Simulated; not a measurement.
# Cl on a TiAl(101) slab cut from the P4/mmm phase: a line through an energy map, part 4 of 4

Aim: follow the energy of Cl on a TiAl(101) slab cut from the P4/mmm phase (6 atoms of substrate and one adsorbate in a 1 × 1 cell) along one coordinate, position of Cl7 along the second surface vector, from above Al6, with the other held at position of Cl7 along the first surface vector, from above Al6 = 0.167.

DFT PBE, scalar-relativistic, plane waves, PAW. The steps go on from the part before.

**8. Grid point (1/6, 5/6) of the map's two axes**

The input, input.yaml:

```yaml
crystal:
  lattice:
    - [2.8218574242, 0.0, 0.0]
    - [0.0, 4.9580382206, 0.0]
    - [0.0, 0.0, 20.1871503802]
  atoms:
    - { symbol: Ti, position: [0.0, 0.32392942, 0.1981458465] }
    - { symbol: Al, position: [0.5, 0.82392942, 0.1981458465] }
    - { symbol: Ti, position: [0.0, 0.637647225, 0.3123548609] }
    - { symbol: Al, position: [0.5, 0.1401678736, 0.311326679] }
    - { symbol: Ti, position: [0.0, 0.9594831214, 0.4225709853] }
    - { symbol: Al, position: [0.5, 0.4565330415, 0.4303306914] }
    - { symbol: Cl, position: [0.6666666667, 1.2898663749, 0.5285805583] }
basis:
  ecutwfc: 420
kpoints:
  mp_grid: { grid: [9, 6, 1] }
hamiltonian:
  xc: pbe
  pseudopotentials: { kind: paw, paw: { folder: soft_1 } }
scf:
  occupations: { method: gaussian, width: 0.1 }
output:
  forces: true
  eigenvalues: true
relax:
  adjacent_minimum: "off"
  f_tol: 0.025
  max_steps: 16
  constraints: [{ sites: [0, 1, 2, 3, 4, 5] }, { sites: [6], fix: xy }]
efield:
  axis: 3
  dipole_correction: true
  ramp_width: 0.04
```

Command:

```
$ dft run input.yaml --threads 1 --pin off --max-ram 3072MiB --backend cpu --events-out ev --progress --plain --runs-dir out
```

The program printed:

```text
[... 61 lines left out ...]
SCF 3 converged in 6 iterations: F = -10191.931698 eV  dr2 = 3.42e-8
relax step   3: F+E_penalty+E_count = -10191.93169779 eV  Δ(F+E_penalty+E_count) = -1.223e-4 eV  max|allowed force component| = 1.934e-4 eV/Å  Δτ_max = 0.0049 Å  (6 SCF iters, accepted)
SCF converged after 6 iterations
Free energy (F): -10191.931698 eV
Harris-Foulkes:  -10191.931698 eV  (|F-HF|=1.50e-8)
Internal energy: -10191.896666 eV  (E = F + TS)
E sigma→0 (E₀):  -10191.914182 eV
Entropy (-TS):   -0.035031 eV (-5.004 meV/atom)
Fermi energy:    1.776259 eV
Dipole field:    D = -0.019055 V/Å  (p = -0.029742 e·Å, saw-weighted, corrected)
Work function:   Φ+ = 4.5739 eV   Φ− = 4.1892 eV
Levels:          The Fermi level and band energies are counted from a zero that moves with the ramp; work functions are not
--- Per-component energies (eV) ---
  E_band       = -954.836275
  E_kinetic    = 1064.701497
  E_local      = -25033.413558  (includes V_loc(G=0)·N_el)
  E_nonlocal   = 246.449455
  E_hartree    = 11971.237388
  E_xc         = -567.832736
  E_vxc        = -638.700014  (∫ρ·V_xc dr)
  E_paw        = -5195.055768  (= ΣΔE_a)
  E_vpaw       = -535.895398  (= ΣTr[D̂ρ^β])
  E_aug_tail   = -0.000138  (compensation charges beyond the density's cutoff)
  E_efield     = 0.000283  (sawtooth field / dipole correction)
  E_vefield    = -0.454682  (∫n·V_field dr)
  E_ewald      = 7322.016911
  E_smearing   = -0.035031  (= −TS)
  E_closure    = -0.000000  (closes the sum)
  Σ components = -10191.931698   (vs F -10191.931698, Δ=0.00e0)
--- Forces (eV/Å), atoms counted from 1 ---
  atom   1  Ti    -0.00459365     0.02511360     0.41676187
  atom   2  Al     0.00717639     0.06977508    -0.32724007
  atom   3  Ti     0.03206772    -0.18117325     0.34412550
  atom   4  Al     0.02932161    -0.13381894     0.06277732
  atom   5  Ti    -0.03235398     0.07070882     0.50591937
  atom   6  Al    -0.01299002     1.16773585    -1.00209779
  atom   7  Cl    -0.01862648    -1.01833434    -0.00019342
  max |Σ_I F_I| component: 5.28e-5 eV/Å
--- Band table (eV; the first three rows and the last of 28) ---
  k-point 0: bands = ["-55.1334", "-55.1096", "-54.7298", "-31.5862", "-31.5358", "-31.4254", "-31.4032", "-31.1763", "-31.0350", "-31.0066", "-30.8756", "-30.7054", "-15.2019", "-6.8341", "-5.7182", "-4.1822", "-3.3508", "-2.5716", "-0.6058", "-0.3774", "-0.0238", "0.1738", "0.4287", "0.9399", "1.2683", "1.4689", "1.6252", "1.9304", "2.8298", "2.9875", "3.5520", "3.7049", "3.8332"]
[... 3 lines left out ...]
--- Relaxed structure (3 steps of the walk, 3 accepted, 0 SCFs on fresh bases) ---
  F+E_penalty+E_count = -10191.93169779 eV   max|allowed force component| = 1.934e-4 eV/Å
  atoms:
    - { symbol: Ti, position: [0.0, 0.3239294200000001, 0.19814584650000003] }
    - { symbol: Al, position: [0.5, 0.8239294200000002, 0.19814584650000003] }
    - { symbol: Ti, position: [0.0, 0.6376472250000002, 0.3123548609] }
    - { symbol: Al, position: [0.5, 0.14016787360000002, 0.31132667900000005] }
    - { symbol: Ti, position: [0.0, 0.9594831214000001, 0.42257098530000003] }
    - { symbol: Al, position: [0.5, 0.45653304150000007, 0.4303306914000001] }
    - { symbol: Cl, position: [0.6666666667000001, 1.2898663749000001, 0.5278750240374185] }
```

It took 41 s on 1 thread of Intel Xeon 6975P-C (Granite Rapids), shared host; peak memory 0.6 GiB.


This gives work function 4.57 eV (top face), 4.19 eV (bottom face); dipole along +c -0.030 e·Å per cell.

**9. Results**

The summary covers parts 1 to 4.

| position of Cl7 along the second surface vector, from above Al6 | step | energy (eV) | slope (eV per unit fraction) | height above the surface (Å) | work function of the top face (eV) | dipole moment (e·Å) |
| --- | --- | --- | --- | --- | --- | --- |
| 0.000 | 3 | 1.12 | −0.3 | 2.14 | 5.17 | −0.076 |
| 0.167 | 4 | 0.57 | −5.8 | 1.98 | 4.78 | −0.048 |
| 0.333 | 5 | 0.00 | 0.8 | 1.82 | 4.58 | −0.030 |
| 0.500 | 6 | 0.29 | 1.4 | 1.95 | 5.10 | −0.068 |
| 0.667 | 7 | 0.27 | −1.2 | 1.84 | 4.59 | −0.029 |
| 0.833 | 8 | 0.67 | 5.0 | 1.97 | 4.57 | −0.030 |

Energies count from the lowest point of the line. Slopes come from the forces (and the stress, where the cell changes), not from differences of energies.

Of the points computed the energy is lowest at 0.333. The line crosses 2 dips; the next, at 0.667, lies 0.27 eV higher. The highest point computed, at 0.000, lies 1.12 eV above the lowest. This is one cut through a surface in two coordinates; the map's lowest point lies off it.
